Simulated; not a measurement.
**MoS2: spectra, masses and deformation potentials**

Aim: levels on a fine mesh, and what follows from them: optical spectra of independent particles, band edges or the Fermi surface. Runs: cell and atoms relaxed (PAW); reference run (PAW); unstrained (PAW); all lengths changed by -0.5 % (PAW); all lengths changed by +0.5 % (PAW); z strained by -0.5 %, x and y held (PAW); z strained by +0.5 %, x and y held (PAW); equal xy, yz and zx engineering shears of -0.5 % (PAW); equal xy, yz and zx engineering shears of +0.5 % (PAW).

Program: an electronic-structure code. Level of theory: DFT r²SCAN, frozen-core PAW, scalar-relativistic unless said. These are calculated values, not measurements.

## (1) The starting structure

Symmetry: R3m, No. 160, trigonal system. Conventional cell: a = 3.160 Å, b = 3.160 Å, c = 18.450 Å, α = 90.00°, β = 90.00°, γ = 120.00°. Mo (site symmetry 3m) has 6 S at 2.39 Å as nearest neighbours. S (site symmetry 3m) is surrounded by 3 Mo at 2.39 Å.

Structure file:

```
CELL_PARAMETERS angstrom
1.58000 0.91221 6.15000
-1.58000 0.91221 6.15000
0.00000 -1.82443 6.15000
ATOMIC_POSITIONS crystal
Mo 0.00000 0.00000 0.00000
S 0.25000 0.25000 0.25000
S 0.41700 0.41700 0.41700
```

Cartesian axes are those of the input's lattice vectors. The structure goes back to a database entry.

## (2) Cell and atoms relaxed, PAW

Contents of input.yaml:

```yaml
crystal:
  lattice:
    - [1.57999999999, 0.91221342531, 6.15]
    - [-1.57999999999, 0.91221342531, 6.15]
    - [0.0, -1.82442685062, 6.15]
  atoms:
    - { symbol: Mo, position: [0.0, 0.0, 0.0] }
    - { symbol: S, position: [0.25, 0.25, 0.25] }
    - { symbol: S, position: [0.417, 0.417, 0.417] }
kpoints:
  mp_grid: { grid: [14, 14, 14] }
scf:
  occupations: { method: fermi_dirac, width: 0.05 }
hamiltonian:
  xc: r2scan
  pseudopotentials: { kind: paw }
relax:
  f_tol: 0.002
  max_steps: 80
  cell: {}
output:
  forces: true
  stress: true
```

The run is started by

```
> dft run input.yaml --threads 1 --pin off --max-ram 3072MiB --backend cpu --events-out ev --progress --plain --runs-dir out
```

Log, cut to the lines that bear on the results:

```text
[...]
Pseudopotentials: kind: paw
Pseudopotential: Mo, paw, valence charge 14, recommended cutoff 500 eV (meta_gga), Mo.paw
Pseudopotential: S, paw, valence charge 6, recommended cutoff 500 eV (meta_gga), S.paw
Functional definition: r2SCAN
[...]
Crystal: 3 atoms, lattice volume = 53.184 Å³
Basis set: ecut = 500 eV, 1349 PW (Γ), FFT grids on a1−a3, a2−a3, a3, exchange–correlation on 96×96×192 points (64 copies of the dense FFT grid, shifted against one another)
Bands: 17, of which v1, the nominal top of the filled ones, is band 13 counted from 1 (12 counted from 0)
Symmetry: 6 space group operations
Space group: R3m (ITA 160), of the structure as read, at distance tolerance 3.8e-5 Å
[...]
relax step   1: F+E_penalty+E_count = -6782.13222710 eV  Δ(F+E_penalty+E_count) = +0.000e0 eV  max|allowed force component| = 3.630e-1 eV/Å  Δτ_max = 0.0000 Å  P = +4.180 GPa  Ω = 53.184 Å³  (9 SCF iters, dr2 threshold 1.00e-7 eV, accepted)
[...]
relax step   3: F+E_penalty+E_count = -6782.15873405 eV  Δ(F+E_penalty+E_count) = -1.232e-2 eV  max|allowed force component| = 4.321e-2 eV/Å  Δτ_max = 0.0140 Å  P = +0.032 GPa  Ω = 56.553 Å³  energy of the carried Pulay correction = -7.860e-4 eV  (6 SCF iters, dr2 threshold 3.00e-7 eV, accepted)
[...]
relax step   4: F+E_penalty+E_count = -6782.15933554 eV  Δ(F+E_penalty+E_count) = -6.015e-4 eV  max|allowed force component| = 1.772e-3 eV/Å  Δτ_max = 0.0047 Å  P = +0.069 GPa  Ω = 56.694 Å³  energy of the carried Pulay correction = -8.178e-4 eV  (6 SCF iters, dr2 threshold 3.00e-7 eV, accepted)
[...]
```

## (3) The log goes on: cell and atoms relaxed by PAW

The log, continued:

```text
iter 1 solved again at ethr=5.68e-7 eV; its pass at ethr=3.10e-3 eV (dr2=1.48e-4 eV) is discarded
SCF iter   1: F=—  HF=-6782.158584 eV  |F-HF|=—  |Δ(HF+E_count)|=         —  Δρ=5.27e-4  dr2=1.35e-4  dr2_τ=6.85e-4  ethr=5.68e-7  ⟨swp⟩=3.5  Hψ=33322  notcnv=0
preconditioner: auto → none  [insulator: Δε(μ)=1.206 eV  Ē_g=8.513 eV  σ=0.050 eV  W_gap=1.00  n_scr=16 (ndim 8)  ℏωp=20.9 eV  f_vac=0.044  D(μ)=0.00/eV (n_scr^D=0)  ε∞_Penn≈7.0]
SCF iter   2: F=—  HF=-6782.159419 eV  |F-HF|=—  |Δ(HF+E_count)|=   8.35e-4  Δρ=3.11e-4  dr2=5.00e-5  dr2_τ=6.98e-6  ethr=5.19e-7  ⟨swp⟩=2.0  Hψ=8640  notcnv=0
SCF iter   3: F=—  HF=-6782.159434 eV  |F-HF|=—  |Δ(HF+E_count)|=   1.55e-5  Δρ=2.73e-4  dr2=1.01e-4  dr2_τ=5.30e-6  ethr=1.92e-7  ⟨swp⟩=2.5  Hψ=8228  notcnv=0
SCF iter   4: F=—  HF=-6782.159424 eV  |F-HF|=—  |Δ(HF+E_count)|=   1.04e-5  Δρ=1.06e-4  dr2=6.62e-6  dr2_τ=5.61e-7  ethr=1.92e-7  ⟨swp⟩=2.0  Hψ=6583  notcnv=0
SCF iter   5: F=—  HF=-6782.159424 eV  |F-HF|=—  |Δ(HF+E_count)|=   6.88e-7  Δρ=2.75e-5  dr2=5.91e-7  dr2_τ=3.26e-8  ethr=2.55e-8  ⟨swp⟩=2.6  Hψ=6921  notcnv=0
SCF iter   6: F=-6782.159424 eV  HF=-6782.159424 eV  |F-HF|=1.35e-8  |Δ(HF+E_count)|=   2.91e-8  Δρ=1.36e-5  dr2=5.35e-8  dr2_τ=6.02e-9  ethr=2.08e-10  ⟨swp⟩=3.6  Hψ=21306  notcnv=0
SCF 5 converged in 6 iterations: F = -6782.159424 eV  dr2 = 5.35e-8
relax step   5: F+E_penalty+E_count = -6782.15942449 eV  Δ(F+E_penalty+E_count) = -8.895e-5 eV  max|allowed force component| = 6.098e-3 eV/Å  Δτ_max = 0.0058 Å  P = +0.028 GPa  Ω = 56.919 Å³  energy of the carried Pulay correction = -8.683e-4 eV  (6 SCF iters, dr2 threshold 5.40e-8 eV, accepted)
Crystal: 3 atoms, lattice volume = 57.052 Å³
iter 1 solved again at ethr=2.09e-7 eV; its pass at ethr=3.10e-3 eV (dr2=5.42e-5 eV) is discarded
SCF iter   1: F=—  HF=-6782.159171 eV  |F-HF|=—  |Δ(HF+E_count)|=         —  Δρ=3.11e-4  dr2=4.67e-5  dr2_τ=2.14e-4  ethr=2.09e-7  ⟨swp⟩=3.2  Hψ=32659  notcnv=0
preconditioner: auto → none  [insulator: Δε(μ)=1.212 eV  Ē_g=8.515 eV  σ=0.050 eV  W_gap=1.00  n_scr=16 (ndim 8)  ℏωp=20.9 eV  f_vac=0.048  D(μ)=0.00/eV (n_scr^D=0)  ε∞_Penn≈7.0]
SCF iter   2: F=—  HF=-6782.159418 eV  |F-HF|=—  |Δ(HF+E_count)|=   2.47e-4  Δρ=1.61e-4  dr2=6.75e-6  dr2_τ=9.84e-7  ethr=1.80e-7  ⟨swp⟩=2.0  Hψ=8640  notcnv=0
SCF iter   3: F=—  HF=-6782.159421 eV  |F-HF|=—  |Δ(HF+E_count)|=   2.64e-6  Δρ=7.34e-5  dr2=1.74e-6  dr2_τ=1.91e-7  ethr=2.60e-8  ⟨swp⟩=2.7  Hψ=8467  notcnv=0
SCF iter   4: F=—  HF=-6782.159423 eV  |F-HF|=—  |Δ(HF+E_count)|=   2.73e-6  Δρ=7.28e-5  dr2=1.02e-5  dr2_τ=4.46e-7  ethr=6.70e-9  ⟨swp⟩=2.0  Hψ=8070  notcnv=0  recentre
SCF iter   5: F=—  HF=-6782.159422 eV  |F-HF|=—  |Δ(HF+E_count)|=   1.51e-6  Δρ=8.97e-6  dr2=2.27e-8  dr2_τ=3.13e-9  ethr=6.70e-9  ⟨swp⟩=2.0  Hψ=6890  notcnv=0
SCF iter   6: F=—  HF=-6782.159422 eV  |F-HF|=—  |Δ(HF+E_count)|=   1.21e-8  Δρ=4.01e-6  dr2=1.87e-8  dr2_τ=8.27e-10  ethr=8.74e-11  ⟨swp⟩=2.0  Hψ=7482  notcnv=0
SCF iter   7: F=—  HF=-6782.159422 eV  |F-HF|=—  |Δ(HF+E_count)|=   1.48e-9  Δρ=2.12e-6  dr2=4.72e-9  dr2_τ=3.63e-10  ethr=7.18e-11  ⟨swp⟩=2.0  Hψ=6622  notcnv=0
SCF iter   8: F=-6782.159422 eV  HF=-6782.159422 eV  |F-HF|=2.91e-11  |Δ(HF+E_count)|=  6.46e-11  Δρ=4.63e-7  dr2=1.38e-10  dr2_τ=6.67e-12  ethr=8.94e-12  ⟨swp⟩=4.8  Hψ=16600  notcnv=0
SCF 6 converged in 8 iterations: F = -6782.159422 eV  dr2 = 1.38e-10
relax step   6: F+E_penalty+E_count = -6782.15942188 eV  Δ(F+E_penalty+E_count) = +2.608e-6 eV  max|allowed force component| = 5.981e-3 eV/Å  Δτ_max = 0.0037 Å  P = +0.037 GPa  Ω = 57.052 Å³  energy of the carried Pulay correction = -8.983e-4 eV  (8 SCF iters, dr2 threshold 2.32e-9 eV, accepted)
Crystal: 3 atoms, lattice volume = 57.088 Å³
iter 1 solved again at ethr=8.51e-9 eV; its pass at ethr=3.10e-3 eV (dr2=2.21e-6 eV) is discarded
SCF iter   1: F=—  HF=-6782.159401 eV  |F-HF|=—  |Δ(HF+E_count)|=         —  Δρ=6.12e-5  dr2=1.91e-6  dr2_τ=1.25e-5  ethr=8.51e-9  ⟨swp⟩=3.0  Hψ=33580  notcnv=0
preconditioner: auto → none  [insulator: Δε(μ)=1.216 eV  Ē_g=8.515 eV  σ=0.050 eV  W_gap=1.00  n_scr=16 (ndim 8)  ℏωp=20.9 eV  f_vac=0.048  D(μ)=0.00/eV (n_scr^D=0)  ε∞_Penn≈7.0]
SCF iter   2: F=—  HF=-6782.159417 eV  |F-HF|=—  |Δ(HF+E_count)|=   1.53e-5  Δρ=3.51e-5  dr2=5.50e-7  dr2_τ=2.04e-8  ethr=7.33e-9  ⟨swp⟩=2.0  Hψ=8653  notcnv=0
SCF iter   3: F=—  HF=-6782.159417 eV  |F-HF|=—  |Δ(HF+E_count)|=   2.63e-7  Δρ=2.94e-5  dr2=1.20e-6  dr2_τ=7.03e-8  ethr=2.11e-9  ⟨swp⟩=2.0  Hψ=6890  notcnv=0
SCF iter   4: F=—  HF=-6782.159417 eV  |F-HF|=—  |Δ(HF+E_count)|=   1.37e-7  Δρ=1.46e-5  dr2=1.80e-7  dr2_τ=1.69e-8  ethr=2.11e-9  ⟨swp⟩=2.0  Hψ=6832  notcnv=0
SCF iter   5: F=—  HF=-6782.159417 eV  |F-HF|=—  |Δ(HF+E_count)|=   1.51e-9  Δρ=3.90e-6  dr2=9.43e-9  dr2_τ=4.18e-10  ethr=6.93e-10  ⟨swp⟩=1.2  Hψ=5116  notcnv=0
SCF iter   6: F=-6782.159417 eV  HF=-6782.159417 eV  |F-HF|=1.68e-9  |Δ(HF+E_count)|=   1.82e-9  Δρ=1.50e-6  dr2=2.35e-9  dr2_τ=1.13e-10  ethr=3.16e-11  ⟨swp⟩=5.0  Hψ=18084  notcnv=0
SCF 7 converged in 6 iterations: F = -6782.159417 eV  dr2 = 2.35e-9
relax step   7: F+E_penalty+E_count = -6782.15941681 eV  Δ(F+E_penalty+E_count) = +5.070e-6 eV  max|allowed force component| = 1.337e-3 eV/Å  Δτ_max = 0.0007 Å  P = +0.007 GPa  Ω = 57.088 Å³  energy of the carried Pulay correction = -9.062e-4 eV  (6 SCF iters, dr2 threshold 8.23e-9 eV, accepted)
Basis set: ecut = 500 eV, 1427 PW (Γ), FFT grids on a1−a3, a2−a3, a3, exchange–correlation on 96×96×200 points (64 copies of the dense FFT grid, shifted against one another)
Initial wavefunctions: pseudopotential atomic-orbital guess (no wavefunctions were taken with the density)
iter 1 solved again at ethr=3.11e-7 eV; its pass at ethr=3.10e-3 eV (dr2=8.08e-5 eV) is discarded
SCF iter   1: F=—  HF=-6782.160195 eV  |F-HF|=—  |Δ(HF+E_count)|=         —  Δρ=2.30e-4  dr2=1.71e-6  dr2_τ=1.29e-5  ethr=3.11e-7  ⟨swp⟩=3.6  Hψ=42822  notcnv=0
preconditioner: auto → none  [insulator: Δε(μ)=1.216 eV  Ē_g=8.516 eV  σ=0.050 eV  W_gap=1.00  n_scr=16 (ndim 8)  ℏωp=20.9 eV  f_vac=0.047  D(μ)=0.00/eV (n_scr^D=0)  ε∞_Penn≈7.0]
SCF iter   2: F=—  HF=-6782.160328 eV  |F-HF|=—  |Δ(HF+E_count)|=   1.33e-4  Δρ=1.14e-4  dr2=3.98e-7  dr2_τ=2.65e-6  ethr=6.58e-9  ⟨swp⟩=2.1  Hψ=8041  notcnv=0
SCF iter   3: F=—  HF=-6782.160352 eV  |F-HF|=—  |Δ(HF+E_count)|=   2.40e-5  Δρ=1.08e-5  dr2=1.80e-7  dr2_τ=1.30e-8  ethr=1.53e-9  ⟨swp⟩=2.0  Hψ=8215  notcnv=0
SCF iter   4: F=—  HF=-6782.160352 eV  |F-HF|=—  |Δ(HF+E_count)|=   6.56e-9  Δρ=7.06e-6  dr2=4.40e-8  dr2_τ=6.08e-9  ethr=6.94e-10  ⟨swp⟩=2.0  Hψ=6653  notcnv=0
SCF iter   5: F=—  HF=-6782.160352 eV  |F-HF|=—  |Δ(HF+E_count)|=   2.21e-8  Δρ=2.65e-6  dr2=5.61e-9  dr2_τ=1.05e-9  ethr=1.69e-10  ⟨swp⟩=2.3  Hψ=6297  notcnv=0
SCF iter   6: F=—  HF=-6782.160352 eV  |F-HF|=—  |Δ(HF+E_count)|=   1.63e-9  Δρ=1.21e-6  dr2=2.36e-10  dr2_τ=1.14e-10  ethr=2.16e-11  ⟨swp⟩=2.1  Hψ=6160  notcnv=0
SCF iter   7: F=-6782.160352 eV  HF=-6782.160352 eV  |F-HF|=9.46e-11  |Δ(HF+E_count)|=  2.05e-10  Δρ=4.60e-7  dr2=2.98e-11  dr2_τ=1.99e-11  ethr=1.00e-12  ⟨swp⟩=5.0  Hψ=26545  notcnv=0
SCF 8 converged in 7 iterations: F = -6782.160352 eV  dr2 = 2.98e-11
relax step   8: F+E_penalty+E_count = -6782.16035202 eV  Δ(F+E_penalty+E_count) = -9.352e-4 eV  max|allowed force component| = 1.274e-3 eV/Å  Δτ_max = 0.0000 Å  P = +0.010 GPa  Ω = 57.088 Å³  stress off target by 1.47e-2 GPa  SCF on the basis re-selected at this cell (its energy is not comparable with the rows above)  (7 SCF iters)
basis re-selected at this cell: Δ(F+E_penalty+E_count) = -9.352e-4 eV, ΔP = +0.002 GPa vs the last step (what re-selecting the basis moved, of the pressure what is left beyond the Pulay correction that the steps carried, after the strain that the cell walked since its last selection, with what the two solves' SCF thresholds leave and, on support functions, any second-order correction that the steps lacked; it is no measure of the basis error at this ecutwfc). The dense FFT grid was sized anew with the basis: this SCF ran on 24×24×50 points, the steps before it on 24×24×48, so part of this shift can come from that change (see relax.cell in the input reference). This SCF's stress stands 1.47e-2 GPa from its target on what of the cell is left free (relax.cell.stress_tol is 5.00e-2 GPa) and its largest allowed force component is 1.27e-3 eV/Å (relax.f_tol is 2.00e-3 eV/Å): within both
SCF converged after 7 iterations
Free energy (F): -6782.160352 eV
Harris-Foulkes:  -6782.160352 eV  (|F-HF|=9.46e-11)
Internal energy: -6782.160352 eV  (E = F + TS)
E sigma→0 (E₀):  -6782.160352 eV
Entropy (-TS):   -0.000000 eV (-0.000 meV/atom)
Fermi energy:    10.197367 eV
--- Per-component energies (eV) ---
  E_band       = -201.456017
  E_kinetic    = 654.192433
  E_local      = -2214.156798  (includes V_loc(G=0)·N_el)
  E_nonlocal   = 198.408712
  E_hartree    = 867.065803
  E_xc         = -362.386656
  E_vxc        = -445.707630  (∫ρ·V_xc dr)
  E_paw        = -4435.804415  (= ΣΔE_a)
  E_vpaw       = -154.107399  (= ΣTr[D̂ρ^β])
  E_aug_tail   = 0.000009  (compensation charges beyond the density's cutoff)
  E_vtau       = 25.782990  (kinetic-family band-sum trace: ∫τ·v_τ [+ j·A + Jᵃ·Aᵃ] dr)
  E_ewald      = -1489.038703
  E_core_change = -0.440737  (= ΣΔE_core)
  E_smearing   = -0.000000  (= −TS)
  E_closure    = -0.000000  (closes the sum)
  Σ components = -6782.160352   (vs F -6782.160352, Δ=0.00e0)
--- Forces (eV/Å), atoms counted from 1 ---
  atom   1  Mo    -0.00000000    -0.00000000     0.00034841
  atom   2  S      0.00000000    -0.00000000    -0.00127516
  atom   3  S     -0.00000000     0.00000000     0.00092462
  max |Σ_I F_I| component: 2.13e-6 eV/Å
--- Stress (GPa, compression-positive) ---
        0.007238       0.000000      -0.000000
        0.000000       0.007238      -0.000000
       -0.000000      -0.000000       0.014735
  P = ⅓ Tr σ = 0.0097 GPa (0.097 kbar)
--- Relaxed structure (7 steps of the walk, 7 accepted, 1 SCFs on fresh bases) ---
  F+E_penalty+E_count = -6782.16035202 eV   max|allowed force component| = 1.274e-3 eV/Å   (the final SCF, on the basis selected at the relaxed cell)
  cell:  # Å, volume = 57.0879 Å³
    - [1.592553548750098, 0.9194612200697625, 6.49778477545586]
    - [-1.592553548750098, 0.9194612200697625, 6.49778477545586]
    - [-1.0728891490556371e-18, -1.8389224401395263, 6.49778477545586]
  atoms:
    - { symbol: Mo, position: [0.00010550012670659722, 0.00010550012670659722, 0.00010550012670659714] }
    - { symbol: S, position: [0.2538200732114476, 0.2538200732114476, 0.2538200732114476] }
    - { symbol: S, position: [0.4130744266618458, 0.4130744266618458, 0.41307442666184585] }
```

It took 7.5 min on 1 thread of Intel Xeon Platinum 8259CL at 2.50GHz (Skylake/Cascade Lake), shared host; peak memory 0.87 GiB.

The steps of the relaxation:

| step | energy from step 1 (eV/cell) | largest force component (eV/Å) | pressure (GPa) | volume (Å³) |
| --- | --- | --- | --- | --- |
| 1 | 0.0000 | 0.3630 | 4.18 | 53.18 |
| 2 | -0.0142 | 0.2298 | -0.71 | 57.43 |
| 3 | -0.0265 | 0.0432 | 0.03 | 56.55 |
| 4 | -0.0271 | 0.0018 | 0.07 | 56.69 |
| 5 | -0.0272 | 0.0061 | 0.03 | 56.92 |
| 6 | -0.0272 | 0.0060 | 0.04 | 57.05 |
| 7 | -0.0272 | 0.0013 | 0.01 | 57.09 |
| 8 | -0.0281 | 0.0013 | 0.01 | 57.09 |

Step 1 is the start. Step 8 repeats the geometry before on a plane-wave basis chosen anew for that cell, so the energy can jump there without any move; the table keeps such jumps.

| input's cell | before | after | change |
| --- | --- | --- | --- |
| a (Å) | 6.415 | 6.753 | +5.3 % |
| b (Å) | 6.415 | 6.753 | +5.3 % |
| c (Å) | 6.415 | 6.753 | +5.3 % |
| α (°) | 28.52 | 27.28 | -1.24° |
| β (°) | 28.52 | 27.28 | -1.24° |
| γ (°) | 28.52 | 27.28 | -1.24° |
| volume (Å³/atom) | 17.73 | 19.03 | +7.3 % |

The largest move, 0.08 Å, apart from the change of the cell, is shared by several atoms, S3 among them.

(Continued in part 2 of 3.)
